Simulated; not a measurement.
# ZrGe: a trial structure relaxed, part 2 of 3

Aim: relax ZrGe from this start, structure listed in a database for this formula (Pnma, No. 62), and see where it ends.

DFT PBE, scalar-relativistic, plane waves, PAW.

**3. Full relaxation**

input.yaml reads:

```yaml
crystal:
  lattice:
    - [7.09613347, 0.0, 0.0]
    - [0.0, 3.91511137, 0.0]
    - [0.0, 0.0, 5.41275154]
  atoms:
    - { symbol: Zr, position: [0.17607986, 0.25, 0.63088796] }
    - { symbol: Zr, position: [0.82392014, 0.75, 0.36911204] }
    - { symbol: Zr, position: [0.32392014, 0.75, 0.13088796] }
    - { symbol: Zr, position: [0.67607986, 0.25, 0.86911204] }
    - { symbol: Ge, position: [0.04831823, 0.25, 0.15219289] }
    - { symbol: Ge, position: [0.95168177, 0.75, 0.84780711] }
    - { symbol: Ge, position: [0.45168177, 0.75, 0.65219289] }
    - { symbol: Ge, position: [0.54831823, 0.25, 0.34780711] }
basis:
  ecutwfc: 420
kpoints:
  mp_grid: { grid: [6, 10, 8] }
hamiltonian:
  xc: pbe
scf:
  occupations: { method: gaussian, width: 0.1 }
output:
  forces: true
  stress: true
  eigenvalues: true
relax:
  adjacent_minimum: "off"
  f_tol: 0.01
  max_steps: 80
  cell: { stress_tol: 0.05 }
```

Run with:

```bash
$ dft run input.yaml --threads 1 --pin off --max-ram 2560MiB --backend cpu --events-out ev --progress --plain --runs-dir out
```

Log:

```text
Warning: RAYON_NUM_THREADS=1 ignored (pool sized by the plan → 1); use --threads N
Engine: dft, aarch64-unknown-linux-gnu
Pseudopotentials: kind: paw
Pseudopotential: Zr, paw, valence charge 12, recommended cutoff 420 eV (normal), Zr.paw
Pseudopotential: Ge, paw, valence charge 14, recommended cutoff 420 eV (normal), Ge.paw
Functional definition: PBE
  parameter kappa = 0.804
  parameter beta = 0.06672455060314922
  exchange = pbe_x(kappa = kappa, mu = beta*pi^2/3)
  correlation = pbe_c(beta = beta)
Crystal: 8 atoms, lattice volume = 150.378 Å³
Basis set: ecut = 420 eV, 2949 PW (Γ), exchange–correlation on 96×54×80 points (8 copies of the dense FFT grid, shifted against one another)
Bands: 63, of which v1, the nominal top of the filled ones, is band 52 counted from 1 (51 counted from 0)
Symmetry: 8 space group operations
Space group: Pnma (ITA 62), of the structure as read, at distance tolerance 5.3e-5 Å
k-points: 120 of 480
Non-local potential: Zr, projectors of the file, l = 0: 3, l = 1: 2, l = 2: 2, l = 3: 2
Non-local potential: Ge, projectors of the file, l = 0: 2, l = 1: 2, l = 2: 3, l = 3: 1
PAW form: soft (Blöchl's): semilocal exchange-correlation on the pseudo side does not see the compensation charge
PAW one-centre angular grid: Zr, 590 points (default); XC on 64 Gauss nodes
PAW one-centre angular grid: Ge, 590 points (default); XC on 64 Gauss nodes
Initial density: superposition of atomic densities (neutral atoms: chi_scale 0, normalization atom), corrected by the library's trained network
Initial wavefunctions: pseudopotential atomic-orbital guess
Functional: x = pbe(κ = 0.804, μ = 0.2195149727645171), c = pbe(β = 0.06672455060314922)
SCF iter   1: F=—  HF=-33921.799465 eV  |F-HF|=—  |Δ(HF+E_count)|=         —  Δρ=3.02e-3  dr2=1.76e-2  ethr=1.77e-3  ⟨swp⟩=5.8  Hψ=29338  notcnv=0
preconditioner: auto → Kerker (q_TF=auto, 2.566 Å⁻¹)  [metal: Δε(μ)=0.004 eV  Ē_g=20.321 eV  σ=0.100 eV  W_gap=0.02  n_scr=42 (ndim 8)  ℏωp=29.7 eV  f_vac=0.000  D(μ)=2.19/eV (n_scr^D=10)]
SCF iter   2: F=—  HF=-33921.796783 eV  |F-HF|=—  |Δ(HF+E_count)|=   2.68e-3  Δρ=1.79e-3  dr2=6.20e-3  ethr=1.70e-5  ⟨swp⟩=1.4  Hψ=8830  notcnv=0
SCF iter   3: F=—  HF=-33921.795849 eV  |F-HF|=—  |Δ(HF+E_count)|=   9.35e-4  Δρ=4.18e-4  dr2=2.86e-4  ethr=5.96e-6  ⟨swp⟩=2.8  Hψ=12508  notcnv=0
SCF iter   4: F=—  HF=-33921.795720 eV  |F-HF|=—  |Δ(HF+E_count)|=   1.29e-4  Δρ=1.75e-4  dr2=5.67e-5  ethr=2.75e-7  ⟨swp⟩=2.0  Hψ=11477  notcnv=0
SCF iter   5: F=—  HF=-33921.795635 eV  |F-HF|=—  |Δ(HF+E_count)|=   8.52e-5  Δρ=4.55e-5  dr2=3.18e-6  ethr=5.45e-8  ⟨swp⟩=3.0  Hψ=13078  notcnv=0
SCF iter   6: F=—  HF=-33921.795634 eV  |F-HF|=—  |Δ(HF+E_count)|=   3.92e-7  Δρ=1.18e-5  dr2=2.59e-7  ethr=3.06e-9  ⟨swp⟩=2.0  Hψ=8814  notcnv=0
SCF iter   7: F=-33921.795634 eV  HF=-33921.795634 eV  |F-HF|=3.99e-9  |Δ(HF+E_count)|=   2.07e-8  Δρ=2.28e-6  dr2=9.43e-9  ethr=9.62e-11  ⟨swp⟩=8.5  Hψ=27278  notcnv=0
SCF 1 converged in 7 iterations: F = -33921.795634 eV  dr2 = 9.43e-9
relax step   1: F+E_penalty+E_count = -33921.79563420 eV  Δ(F+E_penalty+E_count) = +0.000e0 eV  max|allowed force component| = 4.682e-2 eV/Å  Δτ_max = 0.0000 Å  P = +1.271 GPa  Ω = 150.378 Å³  (7 SCF iters, dr2 threshold 1.00e-7 eV, accepted)
Crystal: 8 atoms, lattice volume = 154.172 Å³
Basis set: ecut = 420 eV, 3005 PW (Γ), exchange–correlation on 96×54×80 points (8 copies of the dense FFT grid, shifted against one another)
Initial density: handed on by an earlier stage of this run
Initial wavefunctions: those handed on with the density
iter 1 solved again at ethr=2.60e-5 eV; its pass at ethr=3.10e-3 eV (dr2=2.70e-2 eV) is discarded
SCF iter   1: F=—  HF=-33921.794666 eV  |F-HF|=—  |Δ(HF+E_count)|=         —  Δρ=2.84e-3  dr2=2.70e-2  ethr=2.60e-5  ⟨swp⟩=1.0  Hψ=36198  notcnv=0
preconditioner: auto → Kerker (q_TF=auto, 2.555 Å⁻¹)  [metal: Δε(μ)=0.022 eV  Ē_g=20.311 eV  σ=0.100 eV  W_gap=0.13  n_scr=42 (ndim 8)  ℏωp=29.3 eV  f_vac=0.000  D(μ)=1.79/eV (n_scr^D=8)]
SCF iter   2: F=—  HF=-33921.790047 eV  |F-HF|=—  |Δ(HF+E_count)|=   4.62e-3  Δρ=1.69e-3  dr2=1.03e-2  ethr=2.59e-5  ⟨swp⟩=1.2  Hψ=7664  notcnv=0
SCF iter   3: F=—  HF=-33921.787218 eV  |F-HF|=—  |Δ(HF+E_count)|=   2.83e-3  Δρ=4.37e-4  dr2=4.47e-4  ethr=9.89e-6  ⟨swp⟩=3.0  Hψ=12066  notcnv=0
SCF iter   4: F=—  HF=-33921.786924 eV  |F-HF|=—  |Δ(HF+E_count)|=   2.95e-4  Δρ=1.92e-4  dr2=8.29e-5  ethr=4.30e-7  ⟨swp⟩=2.0  Hψ=11882  notcnv=0
SCF iter   5: F=—  HF=-33921.786901 eV  |F-HF|=—  |Δ(HF+E_count)|=   2.29e-5  Δρ=4.62e-5  dr2=3.91e-6  ethr=7.97e-8  ⟨swp⟩=2.0  Hψ=9405  notcnv=0
SCF iter   6: F=-33921.786900 eV  HF=-33921.786900 eV  |F-HF|=2.40e-8  |Δ(HF+E_count)|=   5.80e-7  Δρ=9.98e-6  dr2=1.47e-7  ethr=7.69e-10  ⟨swp⟩=6.3  Hψ=28599  notcnv=0
SCF 2 converged in 6 iterations: F = -33921.786900 eV  dr2 = 1.47e-7
relax step   2: F+E_penalty+E_count = -33921.78690012 eV  Δ(F+E_penalty+E_count) = +8.734e-3 eV  max|allowed force component| = 1.217e-1 eV/Å  Δτ_max = 0.0303 Å  P = -1.756 GPa  Ω = 154.172 Å³  energy of the carried Pulay correction = -7.411e-4 eV  (6 SCF iters, dr2 threshold 8.00e-7 eV, rejected (line search))
Crystal: 8 atoms, lattice volume = 151.784 Å³
Basis set: ecut = 420 eV, 2989 PW (Γ), exchange–correlation on 96×54×80 points (8 copies of the dense FFT grid, shifted against one another)
iter 1 solved again at ethr=1.14e-5 eV; its pass at ethr=3.10e-3 eV (dr2=1.19e-2 eV) is discarded
SCF iter   1: F=—  HF=-33921.807160 eV  |F-HF|=—  |Δ(HF+E_count)|=         —  Δρ=1.96e-3  dr2=1.21e-2  ethr=1.14e-5  ⟨swp⟩=1.2  Hψ=32590  notcnv=0
preconditioner: auto → Kerker (q_TF=auto, 2.562 Å⁻¹)  [metal: Δε(μ)=0.031 eV  Ē_g=20.295 eV  σ=0.100 eV  W_gap=0.17  n_scr=42 (ndim 8)  ℏωp=29.5 eV  f_vac=0.000  D(μ)=2.08/eV (n_scr^D=8)]
SCF iter   2: F=—  HF=-33921.805081 eV  |F-HF|=—  |Δ(HF+E_count)|=   2.08e-3  Δρ=1.18e-3  dr2=4.76e-3  ethr=1.14e-5  ⟨swp⟩=1.2  Hψ=7628  notcnv=0
SCF iter   3: F=—  HF=-33921.803759 eV  |F-HF|=—  |Δ(HF+E_count)|=   1.32e-3  Δρ=2.82e-4  dr2=1.59e-4  ethr=4.57e-6  ⟨swp⟩=2.0  Hψ=9648  notcnv=0
SCF iter   4: F=—  HF=-33921.803668 eV  |F-HF|=—  |Δ(HF+E_count)|=   9.12e-5  Δρ=1.32e-4  dr2=3.39e-5  ethr=1.52e-7  ⟨swp⟩=2.0  Hψ=11883  notcnv=0
SCF iter   5: F=—  HF=-33921.803592 eV  |F-HF|=—  |Δ(HF+E_count)|=   7.62e-5  Δρ=2.89e-5  dr2=2.00e-6  ethr=3.26e-8  ⟨swp⟩=2.0  Hψ=9526  notcnv=0
SCF iter   6: F=—  HF=-33921.803591 eV  |F-HF|=—  |Δ(HF+E_count)|=   6.59e-7  Δρ=7.14e-6  dr2=7.42e-8  ethr=1.93e-9  ⟨swp⟩=2.0  Hψ=9215  notcnv=0
SCF iter   7: F=—  HF=-33921.803591 eV  |F-HF|=—  |Δ(HF+E_count)|=   1.32e-9  Δρ=1.43e-6  dr2=3.21e-9  ethr=7.13e-11  ⟨swp⟩=2.8  Hψ=12696  notcnv=0
SCF iter   8: F=—  HF=-33921.803591 eV  |F-HF|=—  |Δ(HF+E_count)|=  1.02e-10  Δρ=3.42e-7  dr2=1.99e-10  ethr=3.09e-12  ⟨swp⟩=2.8  Hψ=13041  notcnv=0
SCF iter   9: F=-33921.803591 eV  HF=-33921.803591 eV  |F-HF|=0.00e0  |Δ(HF+E_count)|=  1.46e-11  Δρ=6.17e-8  dr2=6.14e-12  ethr=1.00e-12  ⟨swp⟩=4.2  Hψ=22708  notcnv=0
SCF 3 converged in 9 iterations: F = -33921.803591 eV  dr2 = 6.14e-12
relax step   3: F+E_penalty+E_count = -33921.80359101 eV  Δ(F+E_penalty+E_count) = -7.957e-3 eV  max|allowed force component| = 2.852e-2 eV/Å  Δτ_max = 0.0086 Å  P = +0.111 GPa  Ω = 151.784 Å³  energy of the carried Pulay correction = -2.768e-4 eV  (9 SCF iters, accepted)
Crystal: 8 atoms, lattice volume = 151.968 Å³
iter 1 solved again at ethr=1.46e-6 eV; its pass at ethr=3.10e-3 eV (dr2=1.52e-3 eV) is discarded
SCF iter   1: F=—  HF=-33921.804801 eV  |F-HF|=—  |Δ(HF+E_count)|=         —  Δρ=8.25e-4  dr2=1.55e-3  ethr=1.46e-6  ⟨swp⟩=2.4  Hψ=32162  notcnv=0
preconditioner: auto → Kerker (q_TF=auto, 2.561 Å⁻¹)  [metal: Δε(μ)=0.043 eV  Ē_g=20.316 eV  σ=0.100 eV  W_gap=0.23  n_scr=42 (ndim 8)  ℏωp=29.5 eV  f_vac=0.000  D(μ)=1.89/eV (n_scr^D=8)]
SCF iter   2: F=—  HF=-33921.804552 eV  |F-HF|=—  |Δ(HF+E_count)|=   2.49e-4  Δρ=4.89e-4  dr2=6.08e-4  ethr=1.46e-6  ⟨swp⟩=1.0  Hψ=7560  notcnv=0
SCF iter   3: F=—  HF=-33921.804374 eV  |F-HF|=—  |Δ(HF+E_count)|=   1.77e-4  Δρ=8.57e-5  dr2=1.95e-5  ethr=5.85e-7  ⟨swp⟩=2.0  Hψ=9466  notcnv=0
SCF iter   4: F=—  HF=-33921.804305 eV  |F-HF|=—  |Δ(HF+E_count)|=   6.98e-5  Δρ=4.40e-5  dr2=3.63e-6  ethr=1.87e-8  ⟨swp⟩=2.0  Hψ=11882  notcnv=0
SCF iter   5: F=—  HF=-33921.804303 eV  |F-HF|=—  |Δ(HF+E_count)|=   1.91e-6  Δρ=1.64e-5  dr2=2.70e-7  ethr=3.49e-9  ⟨swp⟩=2.0  Hψ=11888  notcnv=0
SCF iter   6: F=-33921.804303 eV  HF=-33921.804303 eV  |F-HF|=2.59e-8  |Δ(HF+E_count)|=   3.40e-8  Δρ=3.75e-6  dr2=3.58e-8  ethr=1.43e-10  ⟨swp⟩=4.6  Hψ=23972  notcnv=0
SCF 4 converged in 6 iterations: F = -33921.804303 eV  dr2 = 3.58e-8
relax step   4: F+E_penalty+E_count = -33921.80430280 eV  Δ(F+E_penalty+E_count) = -7.118e-4 eV  max|allowed force component| = 1.725e-2 eV/Å  Δτ_max = 0.0096 Å  P = +0.006 GPa  Ω = 151.968 Å³  energy of the carried Pulay correction = -3.128e-4 eV  (6 SCF iters, dr2 threshold 1.48e-7 eV, accepted)
Crystal: 8 atoms, lattice volume = 151.964 Å³
iter 1 solved again at ethr=5.08e-8 eV; its pass at ethr=3.10e-3 eV (dr2=5.29e-5 eV) is discarded
SCF iter   1: F=—  HF=-33921.804430 eV  |F-HF|=—  |Δ(HF+E_count)|=         —  Δρ=2.23e-4  dr2=5.86e-5  ethr=5.08e-8  ⟨swp⟩=2.2  Hψ=31753  notcnv=0
preconditioner: auto → Kerker (q_TF=auto, 2.561 Å⁻¹)  [metal: Δε(μ)=0.044 eV  Ē_g=20.311 eV  σ=0.100 eV  W_gap=0.24  n_scr=42 (ndim 8)  ℏωp=29.5 eV  f_vac=0.000  D(μ)=1.92/eV (n_scr^D=8)]
SCF iter   2: F=—  HF=-33921.804372 eV  |F-HF|=—  |Δ(HF+E_count)|=   5.75e-5  Δρ=1.34e-4  dr2=2.51e-5  ethr=5.08e-8  ⟨swp⟩=1.0  Hψ=7560  notcnv=0
SCF iter   3: F=—  HF=-33921.804362 eV  |F-HF|=—  |Δ(HF+E_count)|=   1.00e-5  Δρ=1.75e-5  dr2=6.01e-7  ethr=2.42e-8  ⟨swp⟩=2.0  Hψ=8865  notcnv=0
SCF iter   4: F=—  HF=-33921.804362 eV  |F-HF|=—  |Δ(HF+E_count)|=   2.00e-7  Δρ=5.17e-6  dr2=2.81e-8  ethr=5.78e-10  ⟨swp⟩=2.0  Hψ=11886  notcnv=0
SCF iter   5: F=-33921.804362 eV  HF=-33921.804362 eV  |F-HF|=4.23e-9  |Δ(HF+E_count)|=   2.53e-8  Δρ=2.15e-6  dr2=5.09e-9  ethr=1.79e-11  ⟨swp⟩=4.0  Hψ=22498  notcnv=0
SCF 5 converged in 5 iterations: F = -33921.804362 eV  dr2 = 5.09e-9
relax step   5: F+E_penalty+E_count = -33921.80436194 eV  Δ(F+E_penalty+E_count) = -5.914e-5 eV  max|allowed force component| = 9.499e-3 eV/Å  Δτ_max = 0.0031 Å  P = +0.005 GPa  Ω = 151.964 Å³  energy of the carried Pulay correction = -3.120e-4 eV  (5 SCF iters, dr2 threshold 1.86e-8 eV, accepted)
Initial wavefunctions: pseudopotential atomic-orbital guess (no wavefunctions were taken with the density)
iter 1 solved again at ethr=1.01e-8 eV; its pass at ethr=3.10e-3 eV (dr2=1.06e-5 eV) is discarded
SCF iter   1: F=—  HF=-33921.803844 eV  |F-HF|=—  |Δ(HF+E_count)|=         —  Δρ=4.18e-4  dr2=5.49e-6  ethr=1.01e-8  ⟨swp⟩=3.2  Hψ=51684  notcnv=0
preconditioner: auto → Kerker (q_TF=auto, 2.561 Å⁻¹)  [metal: Δε(μ)=0.044 eV  Ē_g=20.312 eV  σ=0.100 eV  W_gap=0.24  n_scr=42 (ndim 8)  ℏωp=29.5 eV  f_vac=0.000  D(μ)=1.91/eV (n_scr^D=8)]
SCF iter   2: F=—  HF=-33921.804442 eV  |F-HF|=—  |Δ(HF+E_count)|=   5.98e-4  Δρ=2.12e-4  dr2=1.42e-6  ethr=5.28e-9  ⟨swp⟩=1.0  Hψ=7560  notcnv=0
SCF iter   3: F=—  HF=-33921.804670 eV  |F-HF|=—  |Δ(HF+E_count)|=   2.27e-4  Δρ=3.79e-6  dr2=7.28e-9  ethr=1.37e-9  ⟨swp⟩=1.0  Hψ=7560  notcnv=0
SCF iter   4: F=—  HF=-33921.804670 eV  |F-HF|=—  |Δ(HF+E_count)|=   1.89e-8  Δρ=6.52e-7  dr2=3.53e-10  ethr=7.00e-12  ⟨swp⟩=2.0  Hψ=11886  notcnv=0
SCF iter   5: F=-33921.804670 eV  HF=-33921.804670 eV  |F-HF|=7.28e-12  |Δ(HF+E_count)|=  1.02e-10  Δρ=2.27e-7  dr2=6.93e-11  ethr=1.00e-12  ⟨swp⟩=4.6  Hψ=23575  notcnv=0
SCF 6 converged in 5 iterations: F = -33921.804670 eV  dr2 = 6.93e-11
relax step   6: F+E_penalty+E_count = -33921.80466954 eV  Δ(F+E_penalty+E_count) = -3.076e-4 eV  max|allowed force component| = 9.502e-3 eV/Å  Δτ_max = 0.0000 Å  P = +0.005 GPa  Ω = 151.964 Å³  stress off target by 2.55e-2 GPa  SCF on the basis re-selected at this cell (its energy is not comparable with the rows above)  (5 SCF iters)
basis re-selected at this cell: Δ(F+E_penalty+E_count) = -3.076e-4 eV, ΔP = +0.001 GPa vs the last step (what re-selecting the basis moved, of the pressure what is left beyond the Pulay correction that the steps carried, after the strain that the cell walked since its last selection, with what the two solves' SCF thresholds leave and, on support functions, any second-order correction that the steps lacked; it is no measure of the basis error at this ecutwfc). This SCF's stress stands 2.55e-2 GPa from its target on what of the cell is left free (relax.cell.stress_tol is 5.00e-2 GPa) and its largest allowed force component is 9.50e-3 eV/Å (relax.f_tol is 1.00e-2 eV/Å): within both
SCF converged after 5 iterations
Free energy (F): -33921.804670 eV
Harris-Foulkes:  -33921.804670 eV  (|F-HF|=7.28e-12)
Internal energy: -33921.795098 eV  (E = F + TS)
E sigma→0 (E₀):  -33921.799884 eV
Entropy (-TS):   -0.009571 eV (-1.196 meV/atom)
Fermi energy:    14.369429 eV
--- Per-component energies (eV) ---
  E_band       = -657.252401
  E_kinetic    = 1784.755534
  E_local      = -11090.747516  (includes V_loc(G=0)·N_el)
  E_nonlocal   = 1994.010983
  E_hartree    = 4630.251385
  E_xc         = -955.198196
  E_vxc        = -1030.962936  (∫ρ·V_xc dr)
  E_paw        = -19896.469107  (= ΣΔE_a)
  E_vpaw       = -1574.812524  (= ΣTr[D̂ρ^β])
  E_aug_tail   = 0.001355  (compensation charges beyond the density's cutoff)
  E_ewald      = -10388.399536
  E_smearing   = -0.009571  (= −TS)
  E_closure    = 0.000000  (closes the sum)
  Σ components = -33921.804670   (vs F -33921.804670, Δ=0.00e0)
--- Forces (eV/Å), atoms counted from 1 ---
  atom   1  Zr    -0.00011674    -0.00000000     0.00679132
  atom   2  Zr     0.00011674     0.00000000    -0.00679132
  atom   3  Zr     0.00011674     0.00000000     0.00679132
  atom   4  Zr    -0.00011674     0.00000000    -0.00679132
  atom   5  Ge     0.00950156     0.00000000    -0.00527371
  atom   6  Ge    -0.00950156     0.00000000     0.00527371
  atom   7  Ge    -0.00950156     0.00000000    -0.00527371
  atom   8  Ge     0.00950156     0.00000000     0.00527371
  max |Σ_I F_I| component: 8.67e-19 eV/Å
--- Stress (GPa, compression-positive) ---
        0.025453       0.000000       0.000000
        0.000000       0.014162       0.000000
        0.000000       0.000000      -0.024398
  P = ⅓ Tr σ = 0.0051 GPa (0.051 kbar)
--- Band table (eV; the first three rows and the last of 120) ---
  k-point 0: bands = ["-34.6528", "-34.6307", "-34.6139", "-34.6050", "-12.8702", "-12.8567", "-12.8323", "-12.7714", "-12.7565", "-12.7266", "-12.7162", "-12.6500", "-12.5961", "-12.5859", "-12.5858", "-12.5273", "-10.1652", "-10.1597", "-10.1324", "-10.1048", "-10.0805", "-10.0626", "-10.0556", "-10.0528", "-10.0512", "-10.0364", "-10.0322", "-10.0301", "-10.0287", "-10.0171", "-10.0065", "-9.9963", "-9.9892", "-9.9834", "-9.9794", "-9.9768", "2.7136", "4.0881", "6.5935", "7.4373", "9.2078", "10.5383", "10.5645", "10.9261", "11.7174", "12.3056", "12.5187", "12.8969", "13.5715", "13.6108", "13.9750", "14.0500", "14.9364", "14.9629", "15.0560", "15.3134", "15.7302", "15.8898", "15.9568", "16.0257", "17.1088", "17.4689", "17.5123"]
  k-point 1: bands = ["-34.6513", "-34.6297", "-34.6155", "-34.6059", "-12.8867", "-12.8445", "-12.8088", "-12.7868", "-12.7530", "-12.7164", "-12.7110", "-12.6545", "-12.5964", "-12.5954", "-12.5908", "-12.5354", "-10.1650", "-10.1599", "-10.1301", "-10.1039", "-10.0796", "-10.0626", "-10.0566", "-10.0556", "-10.0483", "-10.0427", "-10.0304", "-10.0287", "-10.0263", "-10.0169", "-10.0069", "-9.9973", "-9.9892", "-9.9837", "-9.9790", "-9.9762", "2.7836", "4.0676", "6.6033", "7.4264", "9.0627", "10.4837", "10.8663", "10.9274", "11.6150", "12.3080", "12.3739", "12.9326", "13.7177", "13.7193", "13.9764", "14.0187", "14.8593", "14.9529", "15.0692", "15.1789", "15.3844", "15.7643", "16.0644", "16.3757", "17.0442", "17.0730", "17.3995"]
  k-point 2: bands = ["-34.6473", "-34.6267", "-34.6200", "-34.6084", "-12.8976", "-12.8214", "-12.8162", "-12.7654", "-12.7425", "-12.7049", "-12.6964", "-12.6670", "-12.6204", "-12.6045", "-12.5974", "-12.5566", "-10.1642", "-10.1605", "-10.1238", "-10.1026", "-10.0767", "-10.0624", "-10.0604", "-10.0550", "-10.0508", "-10.0467", "-10.0317", "-10.0294", "-10.0193", "-10.0160", "-10.0080", "-10.0000", "-9.9890", "-9.9845", "-9.9779", "-9.9753", "2.9801", "3.9909", "6.6353", "7.3217", "9.0028", "10.3526", "10.9537", "11.3627", "11.4330", "11.9119", "12.5203", "12.9600", "13.7407", "13.8906", "13.9345", "14.2617", "14.4041", "14.5976", "15.0440", "15.4616", "15.5238", "15.6494", "16.1541", "16.3362", "16.6719", "16.9838", "17.1565"]
  k-point 119: bands = ["-34.6221", "-34.6221", "-34.6221", "-34.6221", "-12.8710", "-12.8710", "-12.8710", "-12.8710", "-12.7225", "-12.7225", "-12.7225", "-12.7225", "-12.5928", "-12.5928", "-12.5928", "-12.5928", "-10.1053", "-10.1053", "-10.1053", "-10.1053", "-10.0716", "-10.0716", "-10.0716", "-10.0716", "-10.0531", "-10.0531", "-10.0531", "-10.0531", "-10.0128", "-10.0128", "-10.0128", "-10.0128", "-9.9836", "-9.9836", "-9.9836", "-9.9836", "5.3966", "5.3966", "5.3966", "5.3966", "9.8379", "9.8379", "9.8379", "9.8379", "11.9690", "11.9690", "11.9690", "11.9690", "12.8606", "12.8606", "12.8606", "12.8606", "16.0752", "16.0752", "16.0752", "16.0752", "16.5801", "16.5801", "16.5801", "16.5801", "17.5012", "17.5012", "17.5012"]
--- Relaxed structure (5 steps of the walk, 4 accepted, 1 SCFs on fresh bases) ---
  F+E_penalty+E_count = -33921.80466954 eV   max|allowed force component| = 9.502e-3 eV/Å   (the final SCF, on the basis selected at the relaxed cell)
  cell:  # Å, volume = 151.9640 Å³
    - [7.106482270997165, 0.0, 0.0]
    - [0.0, 3.9432052717588357, 0.0]
    - [0.0, 0.0, 5.422961985210134]
  atoms:
    - { symbol: Zr, position: [0.1780365350384917, 0.25, 0.6327439834057728] }
    - { symbol: Zr, position: [0.8219634649615083, 0.75, 0.3672560165942271] }
    - { symbol: Zr, position: [0.32196346496150835, 0.75, 0.1327439834057729] }
    - { symbol: Zr, position: [0.6780365350384918, 0.25, 0.8672560165942271] }
    - { symbol: Ge, position: [0.0471942227588, 0.25, 0.15446092933889627] }
    - { symbol: Ge, position: [0.9528057772412, 0.75, 0.8455390706611037] }
    - { symbol: Ge, position: [0.4528057772412001, 0.75, 0.6544609293388963] }
    - { symbol: Ge, position: [0.5471942227588, 0.25, 0.34553907066110373] }
```

Run time: 8.2 min. Hardware: 1 thread of Arm Neoverse V1, shared host; peak memory 0.98 GiB.

The steps of the relaxation:

| step | energy from step 1 (eV/cell) | largest force component (eV/Å) | pressure (GPa) | volume (Å³) |
| --- | --- | --- | --- | --- |
| 1 | 0.0000 | 0.0468 | 1.27 | 150.38 |
| 2 | 0.0087 | 0.1217 | -1.76 | 154.17 |
| 3 | -0.0080 | 0.0285 | 0.11 | 151.78 |
| 4 | -0.0087 | 0.0172 | 0.01 | 151.97 |
| 5 | -0.0087 | 0.0095 | 0.00 | 151.96 |
| 6 | -0.0090 | 0.0095 | 0.01 | 151.96 |

Step 1 is the start. Step 6 repeats the geometry before it on a plane-wave basis chosen anew for that cell, so its energy need not be comparable with the rows above. Step 2 was tried and not accepted.

|  | before | after | change |
| --- | --- | --- | --- |
| a (Å) | 7.096 | 7.106 | +0.1 % |
| b (Å) | 3.915 | 3.943 | +0.7 % |
| c (Å) | 5.413 | 5.423 | +0.2 % |
| volume (Å³/atom) | 18.80 | 19.00 | +1.1 % |
| shortest distance (Å) | 2.649 | 2.673 | +0.9 % |
| space group (0.01 Å) | Pnma | Pnma | same |

The run keeps the 8 symmetry operations of the start, so it could not have lowered the symmetry.

[end of part 2 of 3]
